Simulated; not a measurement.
# Ta: rattled cells

The task, for Ta: see what random moves of the atoms cost.

Computed with an electronic-structure code (DFT PBEsol, scalar-relativistic, plane waves, PAW, unless a step's input says otherwise).

1 further run of the same task is left out (set aside as unsound or not needed). Runs told in other sessions of the task aren't counted.

## (1) The system as given

Symmetry: P6_322, No. 182, hexagonal system. The conventional cell has a = 4.970 Å, b = 4.970 Å, c = 8.368 Å, α = 90.00°, β = 90.00°, γ = 120.00°. Ta (site symmetry 2) has 8 Ta at 2.68 to 2.91 Å in its first shell of neighbours. Ta (site symmetry 32) has 6 Ta at 2.68 Å in its first shell of neighbours.

As a file:

```
CELL_PARAMETERS angstrom
4.97045 0.00000 0.00000
-2.48523 4.30454 0.00000
0.00000 0.00000 8.36837
ATOMIC_POSITIONS crystal
Ta 0.00000 0.32317 0.00000
Ta 0.32317 0.00000 0.00000
Ta 0.67683 0.67683 0.00000
Ta 0.00000 0.67683 0.50000
Ta 0.67683 0.00000 0.50000
Ta 0.32317 0.32317 0.50000
Ta 0.66667 0.33333 0.75000
Ta 0.33333 0.66667 0.25000
```

It goes back to an entry of the Materials Project, which need not be the stable form.

It is the result of an earlier relaxation at this level (volume 22.38 Å³/atom; gap on the mesh: none (metal)).

## (2) The reference cell

Reference values: F = -78440.8074 eV; pressure 0.04 GPa; largest force 0.004 eV/Å; gap on the mesh none (metal). It was computed beforehand with the settings of the runs below.

## (3) Next: rattled cells

All atoms are moved at random with no net shift, in some cells together with a random strain.

## (4) rms move = 0.313 Å

input.yaml reads:

```yaml
crystal:
  lattice:
    - [5.1070813511, -0.0075668512, 0.0359522477]
    - [-2.560093761, 4.4051515925, -0.1526939918]
    - [0.0605300226, -0.2619023279, 7.9299017629]
  atoms:
    - { symbol: Ta, position: [-0.0094720565, 0.2927055108, -0.0068521987] }
    - { symbol: Ta, position: [0.3801849035, 0.0892416783, -0.012243593] }
    - { symbol: Ta, position: [0.7052273112, 0.7148436427, 0.0092311413] }
    - { symbol: Ta, position: [-0.0524107866, 0.6524185429, 0.4718435257] }
    - { symbol: Ta, position: [0.709490166, 0.015745126, 0.5434883884] }
    - { symbol: Ta, position: [0.2911709497, 0.2852917642, 0.5294138548] }
    - { symbol: Ta, position: [0.7068432463, 0.3043817251, 0.7286956857] }
    - { symbol: Ta, position: [0.2689662664, 0.64537201, 0.2364231958] }
basis:
  ecutwfc: 420
kpoints:
  mp_grid: { grid: [12, 12, 6] }
hamiltonian:
  xc: pbesol
scf:
  occupations: { method: gaussian, width: 0.15 }
output:
  forces: true
  stress: true
  eigenvalues: true
```

The run is started by

```console
$ dft run input.yaml --threads 2 --pin off --max-ram 5120MiB --backend cpu --events-out ev --progress --plain --runs-dir out
```

What it wrote, shortened:

```text
Warning: RAYON_NUM_THREADS=2 ignored (pool sized by the plan → 2); use --threads N
[...]
Pseudopotentials: kind: paw
Pseudopotential: Ta, paw, valence charge 13, recommended cutoff 420 eV (normal), Ta.paw
Functional definition: PBEsol
[...]
Crystal: 8 atoms, lattice volume = 178.059 Å³
Basis set: ecut = 420 eV, 3495 PW (Γ), exchange–correlation on 72×72×108 points (8 copies of the dense FFT grid, shifted against one another)
Bands: 63, of which v1, the nominal top of the filled ones, is band 52 counted from 1 (51 counted from 0)
Symmetry: 1 space group operations
Space group: P1 (ITA 1), of the structure as read, at distance tolerance 5.6e-5 Å
k-points: 436 of 864 (time reversal used)
[...]
SCF iter   1: F=—  HF=-78436.273869 eV  |F-HF|=—  |Δ(HF+E_count)|=         —  Δρ=8.94e-3  dr2=1.73e-1  ethr=1.77e-3  ⟨swp⟩=6.5  Hψ=106610  notcnv=0
[...]
SCF iter   7: F=-78436.247401 eV  HF=-78436.247401 eV  |F-HF|=4.02e-8  |Δ(HF+E_count)|=   1.16e-7  Δρ=4.70e-6  dr2=8.71e-8  ethr=9.62e-11  ⟨swp⟩=10.9  Hψ=112407  notcnv=0
[...]
SCF converged after 7 iterations
Free energy (F): -78436.247401 eV
[...]
E sigma→0 (E₀):  -78436.192161 eV
Entropy (-TS):   -0.110479 eV (-13.810 meV/atom)
Fermi energy:    14.441636 eV
[...]
--- Forces (eV/Å), atoms counted from 1 ---
  atom   1  Ta    -0.25861398     0.76343213    -1.05702693
  atom   2  Ta    -0.38496797    -2.03224527     1.65929484
  atom   3  Ta     0.32818805    -1.38164648     0.18441881
  atom   4  Ta    -0.37017728     0.01463744    -0.13516104
  atom   5  Ta     2.21262776    -9.36702000    -8.94542305
  atom   6  Ta    -0.16082433     1.26278212    -0.76055183
  atom   7  Ta    -3.64033520     8.52077478     7.81046137
  atom   8  Ta     2.27409185     2.21930327     1.24405332
[...]
--- Stress (GPa, compression-positive) ---
        4.394105      -2.416465      -6.884538
       -2.416465       7.355845       9.576239
       -6.884539       9.576239       9.730781
  P = ⅓ Tr σ = 7.1602 GPa (71.602 kbar)
--- Band table (eV; the first three rows and the last of 436) ---
[...]
```

It took 67 s on 2 threads of AMD EPYC 9R45 (Zen 5), shared host; peak memory 2.9 GiB.

## (5) rms move = 0.414 Å

input.yaml reads:

```yaml
crystal:
  lattice:
    - [4.758998696, -0.0161636103, -0.1723516809]
    - [-2.3934974452, 4.1532037105, 0.0225553492]
    - [-0.2901752134, -0.1236833317, 7.7659458973]
  atoms:
    - { symbol: Ta, position: [0.0148919141, 0.3745142803, -0.0011963461] }
    - { symbol: Ta, position: [0.3685485329, -0.0405912827, -0.0212133589] }
    - { symbol: Ta, position: [0.6795066273, 0.6991175265, -0.0328421142] }
    - { symbol: Ta, position: [-0.0318340153, 0.6955899412, 0.5195534064] }
    - { symbol: Ta, position: [0.6417804515, -0.0763765467, 0.5470937691] }
    - { symbol: Ta, position: [0.2516683176, 0.3011869017, 0.5003732982] }
    - { symbol: Ta, position: [0.8011098275, 0.4012852377, 0.7043867226] }
    - { symbol: Ta, position: [0.2743283443, 0.645273942, 0.2838446229] }
basis:
  ecutwfc: 420
kpoints:
  mp_grid: { grid: [12, 12, 6] }
hamiltonian:
  xc: pbesol
scf:
  occupations: { method: gaussian, width: 0.15 }
output:
  forces: true
  stress: true
  eigenvalues: true
  write_density: true
  write_potential: true
  elf: true
  volumetric_format: npy
```

The run is started by

```console
$ dft run input.yaml --threads 2 --pin off --max-ram 5120MiB --backend cpu --events-out ev --progress --plain --runs-dir out
```

What it wrote:

```text
[... 29 lines left out ...]
SCF 1 converged in 8 iterations: F = -78432.140250 eV  dr2 = 8.97e-9
SCF converged after 8 iterations
Free energy (F): -78432.140250 eV
Harris-Foulkes:  -78432.140250 eV  (|F-HF|=4.44e-9)
Internal energy: -78432.052483 eV  (E = F + TS)
E sigma→0 (E₀):  -78432.096367 eV
Entropy (-TS):   -0.087767 eV (-10.971 meV/atom)
Fermi energy:    17.345529 eV
--- Per-component energies (eV) ---
  E_band       = -1010.849226
  E_kinetic    = 2988.442808
  E_local      = -6538.647401  (includes V_loc(G=0)·N_el)
  E_nonlocal   = 174.912032
  E_hartree    = 2474.370634
  E_xc         = -1746.892629
  E_vxc        = -1644.718176  (∫ρ·V_xc dr)
  E_paw        = -66196.613918  (= ΣΔE_a)
  E_vpaw       = -939.583516  (= ΣTr[D̂ρ^β])
  E_aug_tail   = 0.001190  (compensation charges beyond the density's cutoff)
  E_ewald      = -9589.334372
  E_core_change = 1.709172  (= ΣΔE_core)
  E_smearing   = -0.087767  (= −TS)
  E_closure    = 0.000000  (closes the sum)
  Σ components = -78432.140250   (vs F -78432.140250, Δ=0.00e0)
--- Forces (eV/Å), atoms counted from 1 ---
  atom   1  Ta     1.73375046    -3.87175205     1.58151388
  atom   2  Ta    -3.72178802     4.15657115    -1.12165784
  atom   3  Ta     1.81462784    -1.36304566     0.06760175
  atom   4  Ta     3.02052478     8.07801344   -13.88910196
  atom   5  Ta    -3.03333348    -0.15466024     2.03809120
  atom   6  Ta     1.88186923    -1.68445651     1.57871134
  atom   7  Ta    -2.37734285    -8.43186109    14.43837199
  atom   8  Ta     0.68171139     3.27117397    -4.69352899
  max |Σ_I F_I| component: 1.94e-5 eV/Å
--- Stress (GPa, compression-positive) ---
       30.352853      -0.563722      -3.032057
       -0.563722      54.207005     -14.680653
       -3.032057     -14.680653      44.673326
  P = ⅓ Tr σ = 43.0777 GPa (430.777 kbar)
--- Band table (eV; the first three rows and the last of 436) ---
  k-point 0: bands = ["-50.7174", "-50.2782", "-49.9959", "-49.9542", "-49.7819", "-49.6760", "-49.5703", "-49.1001", "-20.5276", "-18.3772", "-18.2359", "-17.8347", "-17.5879", "-17.4038", "-17.2773", "-16.9775", "-16.8966", "-16.7979", "-16.7458", "-16.6809", "-16.5627", "-16.4788", "-16.3268", "-16.0816", "-15.8988", "-15.7832", "-15.6021", "-15.5176", "-15.4029", "-15.2715", "-15.0473", "-13.4663", "9.6704", "11.4148", "12.9920", "13.2311", "13.5321", "13.8376", "14.3405", "14.4744", "14.5973", "15.1167", "15.1790", "15.5355", "15.6840", "15.8860", "16.1833", "16.5004", "16.6025", "16.7516", "17.1770", "17.2734", "17.3156", "17.6476", "17.6810", "17.8280", "18.0573", "18.3793", "18.6083", "19.0036", "19.2511", "19.6231", "20.1742"]
  k-point 1: bands = ["-50.7172", "-50.2785", "-49.9964", "-49.9547", "-49.7813", "-49.6757", "-49.5698", "-49.1005", "-20.5268", "-18.3829", "-18.2194", "-17.8384", "-17.5845", "-17.4069", "-17.2841", "-17.0136", "-16.9166", "-16.7807", "-16.7397", "-16.6698", "-16.5523", "-16.4834", "-16.3383", "-16.0954", "-15.8414", "-15.7821", "-15.5993", "-15.5157", "-15.4043", "-15.2708", "-15.0652", "-13.4717", "9.7582", "11.2825", "12.9654", "13.2865", "13.4995", "13.9307", "14.2554", "14.4396", "14.5922", "15.0713", "15.2030", "15.5407", "15.6010", "16.0398", "16.1049", "16.5101", "16.5482", "16.8290", "17.0681", "17.2734", "17.3452", "17.5695", "17.7116", "17.9954", "18.1914", "18.3239", "18.7068", "19.1238", "19.2225", "19.6036", "20.0439"]
  k-point 2: bands = ["-50.7168", "-50.2791", "-49.9972", "-49.9556", "-49.7801", "-49.6750", "-49.5688", "-49.1013", "-20.5250", "-18.3924", "-18.1858", "-17.8478", "-17.5778", "-17.4123", "-17.3009", "-17.0938", "-16.9025", "-16.7731", "-16.7322", "-16.6577", "-16.5350", "-16.4811", "-16.3722", "-16.1065", "-15.7809", "-15.7385", "-15.5901", "-15.5069", "-15.4114", "-15.2701", "-15.1074", "-13.4827", "9.9961", "10.9582", "12.9400", "13.3383", "13.4940", "14.0240", "14.1641", "14.3994", "14.5838", "15.0259", "15.2644", "15.4320", "15.6468", "15.9277", "16.1530", "16.4037", "16.6348", "16.8627", "16.9209", "17.3160", "17.4168", "17.5502", "17.7282", "17.9822", "18.2576", "18.6991", "18.9486", "19.1074", "19.3334", "19.6501", "19.8303"]
  k-point 435: bands = ["-50.6656", "-50.2362", "-50.0380", "-50.0103", "-49.8169", "-49.6827", "-49.5659", "-49.0633", "-20.5403", "-18.3096", "-17.8976", "-17.8341", "-17.7066", "-17.5389", "-17.1851", "-17.0662", "-16.8728", "-16.6964", "-16.6889", "-16.5285", "-16.5017", "-16.3870", "-16.3412", "-16.2774", "-15.9061", "-15.8740", "-15.7394", "-15.6430", "-15.4965", "-15.2840", "-15.0006", "-13.5099", "11.9062", "12.5425", "12.7657", "13.0713", "13.1376", "13.2696", "13.5520", "13.7285", "14.0530", "14.4270", "14.6685", "14.7724", "14.9297", "15.0618", "15.6164", "15.9320", "16.2575", "16.6863", "17.0211", "17.3640", "17.4536", "17.8117", "18.2279", "18.5425", "18.9586", "19.1717", "19.3115", "19.5988", "19.8363", "19.9609", "20.4435"]
```

Wall time 94 s (2 threads of AMD EPYC 9R45 (Zen 5), shared host); peak memory 2.6 GiB.

Density in a lattice plane of the grid's cell (edges 4.76 and 7.77 Å, at 0.375 of the third edge), which holds Ta.

Ten even steps from '0' (0.05 e/Å³) to '9' (4.51 e/Å³):
```
99410000000038
43100000000013
10000000000111
00000000013441
00000000038994
10000000159895
00000000148973
00023210013421
00268731001100
01499941000000
00378720000000
00123200000000
00010000000000
00000000000000
00000000000000
00000000000000
00000000000000
33100000000002
99510000000027
79710000000149
```
Columns run along the first of these edges and rows up along the second, over one cell in 14 and 20 even steps from the bottom left corner. Atoms in the plane (fractional): Ta at (0.01, 1.00), Ta at (0.80, 0.70).

ELF in the same plane.

Ten even steps from ' ' (0.01) to '@' (0.71):
```
##@@@@--==**==--==****--**@@
%%##--::==++==--==**##==--##
==--::--======++++++==------
--====----==++++----**%%%%++
::::------==++--::%%@@**@@@@
--::==::::--==----@@##  **@@
--++==....::--==--##@@##@@##
**++--++##**==--====**##++==
**--++@@@@@@##--++++++====++
==::##@@++%%%%::==**++====++
++--**@@%%@@##::--++==--==++
**====**##++--::--------==**
====++++++====------::--++++
::::--==++++++--::::::----::
::::::::----==--::..::::----
++++==----====--::::----==++
========++++++==--==++==----
%%%%++::==**++====****--::++
##@@@@----**++====****--**@@
  ==@@++--**++--==****--%%##
```
Columns run along the first of these edges and rows up along the second, over one cell in 14 and 20 even steps from the bottom left corner. Atoms in the plane (fractional): Ta at (0.01, 1.00), Ta at (0.80, 0.70).

Both are smooth fields of the valence electrons: close to the nuclei they are not physical.

Maxima of ELF outside the ion cores: 0.60 between the atoms, 1.6 Å from Ta.

## (6) At rms move = 0.389 Å

input.yaml reads:

```yaml
crystal:
  lattice:
    - [4.9704540615, 0.0, 0.0]
    - [-2.4852270308, 4.3045394856, 0.0]
    - [0.0, 0.0, 8.3683696052]
  atoms:
    - { symbol: Ta, position: [0.0566473892, 0.2742618419, 0.0422890299] }
    - { symbol: Ta, position: [0.2511598104, 0.0224376976, -0.0023037627] }
    - { symbol: Ta, position: [0.720212623, 0.7090450312, -0.0056960537] }
    - { symbol: Ta, position: [0.0540825177, 0.7291835506, 0.4972227304] }
    - { symbol: Ta, position: [0.6876862038, -0.017414632, 0.5053643819] }
    - { symbol: Ta, position: [0.2291786915, 0.2528608507, 0.4426148206] }
    - { symbol: Ta, position: [0.7056035349, 0.345112436, 0.7394826306] }
    - { symbol: Ta, position: [0.2954292295, 0.6845132239, 0.281026223] }
basis:
  ecutwfc: 420
kpoints:
  mp_grid: { grid: [12, 12, 6] }
hamiltonian:
  xc: pbesol
scf:
  occupations: { method: gaussian, width: 0.15 }
output:
  forces: true
  stress: true
  eigenvalues: true
```

The run is started by

```console
$ dft run input.yaml --threads 2 --pin off --max-ram 5120MiB --backend cpu --events-out ev --progress --plain --runs-dir out
```

What it wrote, shortened:

```text
Warning: RAYON_NUM_THREADS=2 ignored (pool sized by the plan → 2); use --threads N
[...]
[... 3 set-up lines as earlier in the session ...]
[...]
Crystal: 8 atoms, lattice volume = 179.046 Å³
Basis set: ecut = 420 eV, 3501 PW (Γ), exchange–correlation on 72×72×120 points (8 copies of the dense FFT grid, shifted against one another)
Bands: 63, of which v1, the nominal top of the filled ones, is band 52 counted from 1 (51 counted from 0)
[... 2 set-up lines as earlier in the session ...]
k-points: 436 of 864 (time reversal used)
[...]
SCF iter   1: F=—  HF=-78432.289722 eV  |F-HF|=—  |Δ(HF+E_count)|=         —  Δρ=1.28e-2  dr2=6.29e-1  ethr=1.77e-3  ⟨swp⟩=6.7  Hψ=102359  notcnv=0
[...]
SCF iter   8: F=-78432.213355 eV  HF=-78432.213355 eV  |F-HF|=5.76e-9  |Δ(HF+E_count)|=   1.50e-8  Δρ=2.01e-6  dr2=1.44e-8  ethr=9.62e-11  ⟨swp⟩=10.6  Hψ=102769  notcnv=0
[...]
SCF converged after 8 iterations
Free energy (F): -78432.213355 eV
[...]
E sigma→0 (E₀):  -78432.160530 eV
Entropy (-TS):   -0.105649 eV (-13.206 meV/atom)
Fermi energy:    14.256763 eV
[...]
--- Forces (eV/Å), atoms counted from 1 ---
  atom   1  Ta   -12.29930205    10.41277319     2.66777889
  atom   2  Ta    16.43888182    -5.09337470    -3.00228803
  atom   3  Ta    -4.77337945    -6.15309782    -0.32580052
  atom   4  Ta    -2.62315799    -4.10595374     5.62533824
  atom   5  Ta    -2.79225227    -0.20521285     2.00770149
  atom   6  Ta     4.40960915     3.03282010    -0.49463761
  atom   7  Ta    -0.24249265     0.18394245     0.41252543
  atom   8  Ta     1.88203632     1.92815312    -6.89061818
[...]
--- Stress (GPa, compression-positive) ---
       26.601774      -5.599119      -9.624774
       -5.599119      23.635199       2.717072
       -9.624774       2.717072       1.260452
  P = ⅓ Tr σ = 17.1658 GPa (171.658 kbar)
--- Band table (eV; the first three rows and the last of 436) ---
[...]
```

Wall time 70 s (2 threads of AMD EPYC 9R45 (Zen 5), shared host); peak memory 3 GiB.

## (7) Point rms move = 0.122 Å

input.yaml reads:

```yaml
crystal:
  lattice:
    - [5.1079302965, 0.0054860706, 0.130284617]
    - [-2.5492140718, 4.0963827172, -0.0255266442]
    - [0.2193501469, 0.077016025, 8.6321330979]
  atoms:
    - { symbol: Ta, position: [-0.017718693, 0.3231490303, 0.0076676058] }
    - { symbol: Ta, position: [0.339509871, 0.0054976752, 0.0008166237] }
    - { symbol: Ta, position: [0.6614730986, 0.6599959312, 0.0050897066] }
    - { symbol: Ta, position: [0.0142787031, 0.6836077725, 0.4995850167] }
    - { symbol: Ta, position: [0.6915798713, 0.0084478305, 0.5013907171] }
    - { symbol: Ta, position: [0.3131724887, 0.3462141326, 0.4927816284] }
    - { symbol: Ta, position: [0.6792834266, 0.3018464961, 0.7364185619] }
    - { symbol: Ta, position: [0.3184212339, 0.6712411317, 0.2562501398] }
basis:
  ecutwfc: 420
kpoints:
  mp_grid: { grid: [12, 12, 6] }
hamiltonian:
  xc: pbesol
scf:
  occupations: { method: gaussian, width: 0.15 }
output:
  forces: true
  stress: true
  eigenvalues: true
```

The run is started by

```console
$ dft run input.yaml --threads 2 --pin off --max-ram 5120MiB --backend cpu --events-out ev --progress --plain --runs-dir out
```

What it wrote, shortened:

```text
Warning: RAYON_NUM_THREADS=2 ignored (pool sized by the plan → 2); use --threads N
[...]
[... 3 set-up lines as earlier in the session ...]
[...]
Crystal: 8 atoms, lattice volume = 180.607 Å³
Basis set: ecut = 420 eV, 3531 PW (Γ), exchange–correlation on 72×72×120 points (8 copies of the dense FFT grid, shifted against one another)
Bands: 63, of which v1, the nominal top of the filled ones, is band 52 counted from 1 (51 counted from 0)
[... 1 set-up line as earlier in the session ...]
Space group: P1 (ITA 1), of the structure as read, at distance tolerance 5.7e-5 Å
k-points: 436 of 864 (time reversal used)
[...]
SCF iter   1: F=—  HF=-78440.138046 eV  |F-HF|=—  |Δ(HF+E_count)|=         —  Δρ=7.46e-3  dr2=3.61e-1  ethr=1.77e-3  ⟨swp⟩=6.4  Hψ=112155  notcnv=0
[...]
SCF iter   7: F=-78440.105515 eV  HF=-78440.105515 eV  |F-HF|=1.77e-8  |Δ(HF+E_count)|=   1.08e-7  Δρ=5.78e-6  dr2=9.44e-8  ethr=9.62e-11  ⟨swp⟩=10.9  Hψ=128003  notcnv=0
[...]
SCF converged after 7 iterations
Free energy (F): -78440.105515 eV
[...]
E sigma→0 (E₀):  -78440.047672 eV
Entropy (-TS):   -0.115686 eV (-14.461 meV/atom)
Fermi energy:    14.198055 eV
[...]
--- Forces (eV/Å), atoms counted from 1 ---
  atom   1  Ta     0.37073086    -0.06836073     0.04275466
  atom   2  Ta    -1.06521728    -0.36622070     0.08323496
  atom   3  Ta     0.44221239     0.17644367    -0.60440246
  atom   4  Ta    -0.72307096     0.68669940     0.89865454
  atom   5  Ta    -0.45104813    -1.07735837    -1.74324482
  atom   6  Ta     2.08039405    -0.62892696     1.17517240
  atom   7  Ta    -0.96231802     0.75638770     1.65002034
  atom   8  Ta     0.30832536     0.52131769    -1.50222101
[...]
--- Stress (GPa, compression-positive) ---
        0.809818      -0.808436      -1.988686
       -0.808436       2.980376      -0.387045
       -1.988685      -0.387044       0.990178
  P = ⅓ Tr σ = 1.5935 GPa (15.935 kbar)
--- Band table (eV; the first three rows and the last of 436) ---
[...]
```

Wall time 71 s (2 threads of AMD EPYC 9R45 (Zen 5), shared host); peak memory 3 GiB.

## (8) The scan collected

Collected from the runs (energy zero: the undisturbed cell):

| rms move (Å) | ΔE (meV/atom) | largest force (eV/Å) | shortest distance (Å) | pressure (GPa) |
| --- | --- | --- | --- | --- |
| 0.000 | 0.0 | 0.00 | 2.69 | 0.0 |
| 0.122 | 87.7 | 2.47 | 2.48 | 1.6 |
| 0.313 | 570.0 | 13.14 | 2.02 | 7.2 |
| 0.389 | 1074.3 | 17.47 | 1.96 | 17.2 |
| 0.414 | 1083.4 | 16.89 | 1.92 | 43.1 |

## (9) Summary of results

```
      quantity                                      value
costliest cell  1083.4 meV/atom at an rms move of 0.414 Å
```

What this shows: The cost runs from 87.7 to 1083.4 meV/atom. Energy over the square of the rms move lies between 5.8 and 7.1 eV/Å² per atom; a harmonic solid under isotropic random moves would keep it roughly constant, while strain and close contacts change it. The runs treat Ta without spin-orbit coupling. Where forces pass 15 eV/Å atoms stand far too close, the PAW spheres overlap strongly and those numbers are rough.
